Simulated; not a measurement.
**Mg3Co: a trial structure relaxed**

Where does Mg3Co go from the start given, structure listed in a database for this formula (Fm-3m, No. 225)?

Program: an electronic-structure code. Level of theory: DFT PBE, scalar-relativistic, plane waves, PAW. These are calculated values, not measurements.

### 1 Starting point

It takes space group Fm-3m (No. 225, cubic). Conventional cell: a = 6.508 Å, b = 6.508 Å, c = 6.508 Å, α = 90.00°, β = 90.00°, γ = 90.00°. Mg (site symmetry -43m) is surrounded by 4 Mg at 2.82 Å and 4 Co at 2.82 Å. Around Mg (site symmetry m-3m) lie 8 Mg at 2.82 Å. Co (site symmetry m-3m) is surrounded by 8 Mg at 2.82 Å.

Structure file:

```cif
data_structure
_symmetry_space_group_name_H-M 'Fm-3m'
_symmetry_Int_Tables_number 225
_cell_length_a 6.5084
_cell_length_b 6.5084
_cell_length_c 6.5084
_cell_angle_alpha 90.000
_cell_angle_beta 90.000
_cell_angle_gamma 90.000
_cell_volume 275.69
loop_
_atom_site_label
_atom_site_type_symbol
_atom_site_symmetry_multiplicity
_atom_site_Wyckoff_symbol
_atom_site_fract_x
_atom_site_fract_y
_atom_site_fract_z
_atom_site_occupancy
Mg1 Mg 8 c 0.25000 0.75000 0.75000 1
Mg2 Mg 4 b 0.50000 0.00000 0.00000 1
Co1 Co 4 a 0.00000 0.00000 0.00000 1
```

### 2 Quick check of gap, pressure and forces

input.yaml reads:

```yaml
crystal:
  lattice:
    - [0.0, 3.254178, 3.254178]
    - [3.254178, 0.0, 3.254178]
    - [3.254178, 3.254178, 0.0]
  atoms:
    - { symbol: Mg, position: [0.25, 0.25, 0.25] }
    - { symbol: Mg, position: [0.5, 0.5, 0.5] }
    - { symbol: Mg, position: [0.75, 0.75, 0.75] }
    - { symbol: Co, position: [0.0, 0.0, 0.0], spin: 3.0 }
basis:
  ecutwfc: 420
kpoints:
  mp_grid: { grid: [6, 6, 6] }
hamiltonian:
  xc: pbe
scf:
  occupations: { method: gaussian, width: 0.1 }
  lower_state_search: "off"
output:
  forces: true
  stress: true
  eigenvalues: true
  populations: true
magnetization:
  spin_polarized: true
```

Run with:

```sh
$ dft run input.yaml --threads 1 --pin off --max-ram 2560MiB --backend cpu --events-out ev --progress --plain --runs-dir out
```

Output (excerpt; [...] marks lines left out):

```text
Warning: RAYON_NUM_THREADS=1 ignored (pool sized by the plan → 1); use --threads N
[...]
Pseudopotentials: kind: paw
Pseudopotential: Mg, paw, valence charge 10, recommended cutoff 420 eV (normal), Mg.paw
Pseudopotential: Co, paw, valence charge 17, recommended cutoff 420 eV (normal), Co.paw
Functional definition: PBE
[...]
Crystal: 4 atoms, lattice volume = 68.921 Å³
Basis set: ecut = 420 eV, 1363 PW (Γ), exchange–correlation on 64×64×64 points (8 copies of the dense FFT grid, shifted against one another)
Bands: 30, of which v1, the nominal top of the filled ones, is band 24 counted from 1 (23 counted from 0)
Symmetry: 48 space group operations
Space group: Fm-3m (ITA 225), of the structure as read, at distance tolerance 4.1e-5 Å
Magnetic group: BNS 225.116 (UNI 1618), of the structure as read, at distance tolerance 4.1e-5 Å
k-points: 16 of 216
[...]
Starting moments: Σ|m| = 3 μB on 1 of 4 sites
[...]
SCF iter   1: F=—  HF=-10896.379886 eV  |F-HF|=—  |Δ(HF+E_count)|=         —  Δρ=7.19e-2 (↑6.17e-2 ↓7.19e-2)  dr2=3.89e-1  dr2_m=2.76e0  M=1.418 μB ∫|m|=1.891 μB  β_m=0.30  ethr=8.34e-4  ⟨swp⟩=1.0  Hψ=4909  notcnv=0
[...]
spin-set hold released at iteration 1 (the charge has settled, or the pull on large starting moments outlasts its swing): the magnetisation degrees of freedom join the quasi-Newton model from the next iteration; the mixer history was flushed
[...]
SCF converged after 42 iterations
Stability not told: the lowest value that the SCF's own minimisation read on its close, 1.4e-1 (residual 1.0e-7), is positive but too near zero to vouch for directions that it does not look along: no lower mode is shown, and none is ruled out
Magnetization: 0.1697 μB (23.5848 up, 23.4152 down)
Absolute magnetization: 0.2309 μB (∫|ρ↑−ρ↓|, with the PAW one-centre terms)
Spin contamination: 0.0049 ħ² per cell (⟨S²⟩ above its minimum at these occupations)
Per-site moments (μB) at R_I (Å): [(-0.004969020574003063, 1.1625078367800303), (-0.0046626605278956125, 1.1625078367800303), (-0.004969020574003129, 1.1625078367800301), (0.19742389356454967, 1.1625078367800301)]
Free energy (F): -10896.866994 eV
[...]
E sigma→0 (E₀):  -10896.859083 eV
Entropy (-TS):   -0.015822 eV (-3.955 meV/atom)
Fermi energy:    8.411732 eV
[...]
--- Forces (eV/Å), atoms counted from 1 ---
  atom   1  Mg    -0.00000000    -0.00000000     0.00000000
  atom   2  Mg     0.00000000    -0.00000000     0.00000000
  atom   3  Mg    -0.00000000    -0.00000000     0.00000000
  atom   4  Co     0.00000000    -0.00000000    -0.00000000
[...]
--- Stress (GPa, compression-positive) ---
        0.023733       0.000000       0.000000
       -0.000000       0.023733       0.000000
       -0.000000       0.000000       0.023733
  P = ⅓ Tr σ = 0.0237 GPa (0.237 kbar)
--- Band table (eV; the first three rows and the last of 32) ---
[...]
--- Löwdin populations: 4 sites ---
  site symbol       q [e]    m [muB]
     0     Mg      9.2581    -0.0062
     1     Mg      9.2470    -0.0022
     2     Mg      9.2581    -0.0062
     3     Co     17.6525     0.1910
  spilling = 0.033710 (of n_electrons = 47.000000)
```

Run time: 21 s. Hardware: 1 thread of Intel Xeon 6975P-C (Granite Rapids), shared host; peak memory 0.45 GiB.

Per atom:

```csv
atom,moment in the atom's sphere (μB),Löwdin electrons
Mg1,0.00,9.26
Mg2,0.00,9.25
Mg3,0.00,9.26
Co4,0.20,17.65
```

The Löwdin counts miss 1.58 of the 47 electrons, which the atomic orbitals do not span, so they are no charges.

Read-out: pressure 0.0 GPa, largest force 0.00 eV/Å, gap on this mesh none (metal). By this gap the next run takes a mesh of 12×12×12.

### 3 Relaxing cell and atoms

input.yaml reads:

```yaml
crystal:
  lattice:
    - [0.0, 3.254178, 3.254178]
    - [3.254178, 0.0, 3.254178]
    - [3.254178, 3.254178, 0.0]
  atoms:
    - { symbol: Mg, position: [0.25, 0.25, 0.25] }
    - { symbol: Mg, position: [0.5, 0.5, 0.5] }
    - { symbol: Mg, position: [0.75, 0.75, 0.75] }
    - { symbol: Co, position: [0.0, 0.0, 0.0], spin: 0.22 }
basis:
  ecutwfc: 420
kpoints:
  mp_grid: { grid: [12, 12, 12] }
hamiltonian:
  xc: pbe
scf:
  occupations: { method: gaussian, width: 0.1 }
output:
  forces: true
  stress: true
  eigenvalues: true
  populations: true
magnetization:
  spin_polarized: true
relax:
  adjacent_minimum: "off"
  f_tol: 0.01
  max_steps: 80
  cell: { stress_tol: 0.05 }
```

Run with:

```sh
$ dft run input.yaml --threads 1 --pin off --max-ram 2560MiB --backend cpu --events-out ev --progress --plain --runs-dir out
```

Output (excerpt; [...] marks lines left out):

```text
Warning: RAYON_NUM_THREADS=1 ignored (pool sized by the plan → 1); use --threads N
[...]
[... 4 set-up lines as earlier in the session ...]
[...]
Crystal: 4 atoms, lattice volume = 68.921 Å³
Basis set: ecut = 420 eV, 1363 PW (Γ), exchange–correlation on 64×64×64 points (8 copies of the dense FFT grid, shifted against one another)
Bands: 29, of which v1, the nominal top of the filled ones, is band 24 counted from 1 (23 counted from 0)
[... 2 set-up lines as earlier in the session ...]
Magnetic group: BNS 225.116 (UNI 1618), of the structure as read, at distance tolerance 4.1e-5 Å
k-points: 72 of 1728
[...]
Starting moments: Σ|m| = 0.22 μB on 1 of 4 sites
[...]
--- Band table (eV; the first three rows and the last of 144) ---
[...]
--- Relaxed structure (2 steps of the walk, 2 accepted, 1 SCFs on fresh bases) ---
  F+E_penalty+E_count = -10896.86726212 eV   max|allowed force component| = 2.053e-17 eV/Å   (the final SCF, on the basis selected at the relaxed cell)
  cell:  # Å, volume = 69.2009 Å³
    - [-1.0349974441819166e-34, 3.258571556630628, 3.258571556630628]
    - [3.258571556630628, -7.32459729728741e-35, 3.258571556630628]
    - [3.258571556630628, 3.258571556630628, -3.0253771445317565e-35]
  atoms:
    - { symbol: Mg, position: [0.25, 0.25, 0.25] }
    - { symbol: Mg, position: [0.5, 0.5, 0.5] }
    - { symbol: Mg, position: [0.7500000000000001, 0.7500000000000001, 0.7500000000000001] }
    - { symbol: Co, position: [1.1713361556332824e-34, -1.7385094520451876e-34, -4.56204607983489e-35] }
--- Löwdin populations: 4 sites ---
  site symbol       q [e]    m [muB]
     0     Mg      9.2616    -0.0068
     1     Mg      9.2558    -0.0026
     2     Mg      9.2616    -0.0068
     3     Co     17.6327     0.5028
  spilling = 0.033791 (of n_electrons = 47.000000)
```

It took 32 s on 1 thread of Intel Xeon 6975P-C (Granite Rapids), shared host; peak memory 0.54 GiB.

The steps of the relaxation:

```
step  energy from step 1 (eV/cell)  largest force component (eV/Å)  pressure (GPa)  volume (Å³)
   1                        0.0000                          0.0000            0.21        68.92
   2                       -0.0001                          0.0000           -0.01        69.20
   3                       -0.0002                          0.0000           -0.01        69.20
```

Step 1 is the start. Step 3 repeats the geometry before it on a plane-wave basis chosen anew for that cell, so its energy need not be comparable with the rows above.

Lengths and angles in the start's conventional setting:

|  | before | after | change |
| --- | --- | --- | --- |
| a (Å) | 6.508 | 6.517 | +0.1 % |
| b (Å) | 6.508 | 6.517 | +0.1 % |
| c (Å) | 6.508 | 6.517 | +0.1 % |
| volume (Å³/atom) | 17.23 | 17.30 | +0.4 % |
| shortest distance (Å) | 2.818 | 2.822 | +0.1 % |
| space group (0.01 Å) | Fm-3m | Fm-3m | same |

The run keeps the 48 symmetry operations of the start, so it could not have lowered the symmetry.

Per atom:

```csv
atom,moment in the atom's sphere (μB),Löwdin electrons
Mg1,-0.01,9.26
Mg2,-0.01,9.26
Mg3,-0.01,9.26
Co4,0.52,17.63
```

The Löwdin counts miss 1.59 of the 47 electrons, which the atomic orbitals do not span, so they are no charges.

### 4 The same system, input altered

input.yaml reads:

```yaml
crystal:
  lattice:
    - [0.0, 3.2585715566, 3.2585715566]
    - [3.2585715566, 0.0, 3.2585715566]
    - [3.2585715566, 3.2585715566, 0.0]
  atoms:
    - { symbol: Mg, position: [0.25, 0.25, 0.25] }
    - { symbol: Mg, position: [0.5, 0.5, 0.5] }
    - { symbol: Mg, position: [0.75, 0.75, 0.75] }
    - { symbol: Co, position: [0.0, 0.0, 0.0], spin: 0.22 }
basis:
  ecutwfc: 420
  ecutrho_ratio: 2
kpoints:
  mp_grid: { grid: [12, 12, 12] }
hamiltonian:
  xc: pbe
scf:
  occupations: { method: gaussian, width: 0.1 }
  max_iter: 50
output:
  forces: true
  eigenvalues: true
  stress: true
magnetization:
  spin_polarized: true
```

Run with:

```sh
$ dft run input.yaml --threads 1 --pin off --max-ram 2560MiB --backend cpu --events-out ev --progress --plain --runs-dir out
```

Output (excerpt; [...] marks lines left out):

```text
Warning: basis.ecutrho_ratio = 2 (ecutrho = 840 eV) is below the records' recommended 1680 eV
settings of this run that can trade accuracy for cost: basis.ecutrho_ratio < 4. Do not mix this run's numbers with those of runs without the same settings; the input reference describes each key
Warning: RAYON_NUM_THREADS=1 ignored (pool sized by the plan → 1); use --threads N
[...]
[... 4 set-up lines as earlier in the session ...]
[...]
Crystal: 4 atoms, lattice volume = 69.201 Å³
Basis set: ecut = 420 eV, 1363 PW (Γ), exchange–correlation on 60×60×60 points (8 copies of the dense FFT grid, shifted against one another)
Bands: 29, of which v1, the nominal top of the filled ones, is band 24 counted from 1 (23 counted from 0)
[... 1 set-up line as earlier in the session ...]
[...]
Per-site moments (μB) at R_I (Å): [(-0.012200090975214482, 1.1640773710768133), (-0.013472199348639032, 1.1640773710768133), (-0.012200090975214727, 1.1640773710768133), (0.5228915859765807, 1.1640773710768133)]
Free energy (F): -10896.879628 eV
[...]
E sigma→0 (E₀):  -10896.872491 eV
Entropy (-TS):   -0.014275 eV (-3.569 meV/atom)
Fermi energy:    8.424661 eV
[...]
--- Forces (eV/Å), atoms counted from 1 ---
  atom   1  Mg     0.00000000     0.00000000     0.00000000
  atom   2  Mg     0.00000000     0.00000000     0.00000000
  atom   3  Mg    -0.00000000    -0.00000000    -0.00000000
  atom   4  Co    -0.00000000    -0.00000000     0.00000000
[...]
--- Stress (GPa, compression-positive) ---
        0.180122       0.000000       0.000000
       -0.000000       0.180122      -0.000000
        0.000000       0.000000       0.180122
  P = ⅓ Tr σ = 0.1801 GPa (1.801 kbar)
--- Band table (eV; the first three rows and the last of 144) ---
[...]
settings of this run that can trade accuracy for cost: basis.ecutrho_ratio < 4. Do not mix this run's numbers with those of runs without the same settings; the input reference describes each key
```

Wall time 20 s (1 thread of Intel Xeon 6975P-C (Granite Rapids), shared host); peak memory 0.54 GiB.

### 5 A look at that input

The program finished normally, with warnings (cutoff below recommended). Its log warns: «basis.ecutrho_ratio = 2 (ecutrho = 840 eV) is below the records' recommended 1680 eV»

In the input, basis.ecutrho_ratio is 2. The grid or cutoff for the density and potential is too coarse for the wavefunction basis: a density holds Fourier components up to twice the waves' wavevector.

The way back: delete basis.ecutrho_ratio (the default then holds).

```csv
run,ending,energy change,pressure (GPa),gap (eV),abs. moment (μB),force (eV/Å),cycles,time
step 3,converged,0,0.0,0.00,0.61,0.00,-,32 s
altered,converged,-3.1 meV/atom,0.2,0.00,0.61,0.00,15,20 s
```

Changing the numerical grids moves the energy by -3.1 meV/atom. The log warns that the cutoff is under what these potentials recommend, so the shift holds truncation error.

### 6 Results

Formation energies count from the elements, computed with the same settings in runs not shown here.

```
                          quantity                                                                      value
               cell (conventional)  a = 6.517 Å, b = 6.517 Å, c = 6.517 Å, α = 90.00°, β = 90.00°, γ = 90.00°
                       space group                                                            Fm-3m (No. 225)
                            volume                                                              17.30 Å³/atom
                   gap on the mesh                                                               none (metal)
formation energy from the elements                                                             +0.174 eV/atom
                    largest moment                                                                    0.52 μB
```

What this shows: The space group stayed Fm-3m, and from the first guess the volume went from 17.23 to 17.30 Å³/atom. The formation energy of +0.17 eV/atom is positive, so the elements lie lower than this structure; another structure of the compound can lie lower.
